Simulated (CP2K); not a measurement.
Runs of CP2K 2026.2 on TePb2S. It takes space group R-3m (No. 166, trigonal). The conventional cell has a = 4.444 Å, b = 4.444 Å, c = 21.780 Å, α = 90.00°, β = 90.00°, γ = 120.00°. Around Pb (site symmetry 3m) lie 3 S at 3.04 Å and 3 Te at 3.25 Å. Te (site symmetry -3m) is surrounded by 6 Pb at 3.25 Å. S (site symmetry -3m) is surrounded by 6 Pb at 3.04 Å. The cell comes from a database or a generator and needn't be the stable form of this composition.

| level | potentials or basis | smearing | EPS_DEFAULT | NGRIDS | points a segment of the path (NPOINTS) | bands added on the path | gap on the mesh (eV) | pressure (GPa) | largest force (eV/Å) |
| --- | --- | --- | --- | --- | --- | --- | --- | --- | --- |
| TB-mBJ | POTENTIAL_UZH Pb GTH-PBE-q4, Te GTH-PBE-q6, S GTH-PBE-q6; TZVP-MOLOPT-PBE-GTH basis | fermi-dirac 0.1 eV | 1.0E-9 | 4 | 10 | 6 | (a) | - | - |
| r2SCAN | POTENTIAL_UZH Pb GTH-SCAN-q4, Te GTH-SCAN-q6, S GTH-SCAN-q6; TZVP-MOLOPT-SCAN-GTH basis | fermi-dirac 0.05 eV | 1.0E-9 | 4 | 10 | 2 | 0.84 | -1.7 | (b) |
| TASK | POTENTIAL_UZH Pb GTH-SCAN-q4, Te GTH-SCAN-q6, S GTH-SCAN-q6; TZVP-MOLOPT-SCAN-GTH basis | fermi-dirac 0.0259 eV | 1.0E-10 | 4 | 6 | 6 | 1.15 | 1.1 | 0.15 |
| SCAN | POTENTIAL_UZH Pb GTH-SCAN-q4, Te GTH-SCAN-q6, S GTH-SCAN-q6; TZVP-MOLOPT-SCAN-GTH basis | fermi-dirac 0.05 eV | 1.0E-10 | 5 | 8 | 6 | 0.85 | -1.7 | 0.04 |

Alike in all rows: task band structure; no spin polarisation; cell as given; k mesh 7 × 7 × 7.

Estimate the missing entries.

(a) 0.91; (b) 0.05.

Caveats: spin-orbit coupling is left out, which as a rule narrows the gap of such compounds by several tenths of an eV; the mesh misses the band edges, which the band path finds closer together; the basis of atomic orbitals isn't converged, which shifts pressures, moduli and gaps; the potentials were made for another functional, which shifts forces and pressure (some runs); this is a model potential without an energy functional, so only levels have meaning (some runs).

A k mesh can miss the band edges, and the runs leave out spin-orbit coupling on Pb, Te.

Wall-clock times with 4 atoms in the input: r2SCAN band structure, 61 s; TASK band structure, 65 s; TB-mBJ band structure, 2 min; SCAN band structure, 3 min. They ran on 3 MPI ranks of Arm Neoverse V1. Launch command: `OMP_NUM_THREADS=1 mpirun -n 3 cp2k.psmp -i tepb2s_bands.inp -o tepb2s_bands.out`. This isn't a like-for-like benchmark. The hosts were shared with other jobs, which can slow a run.
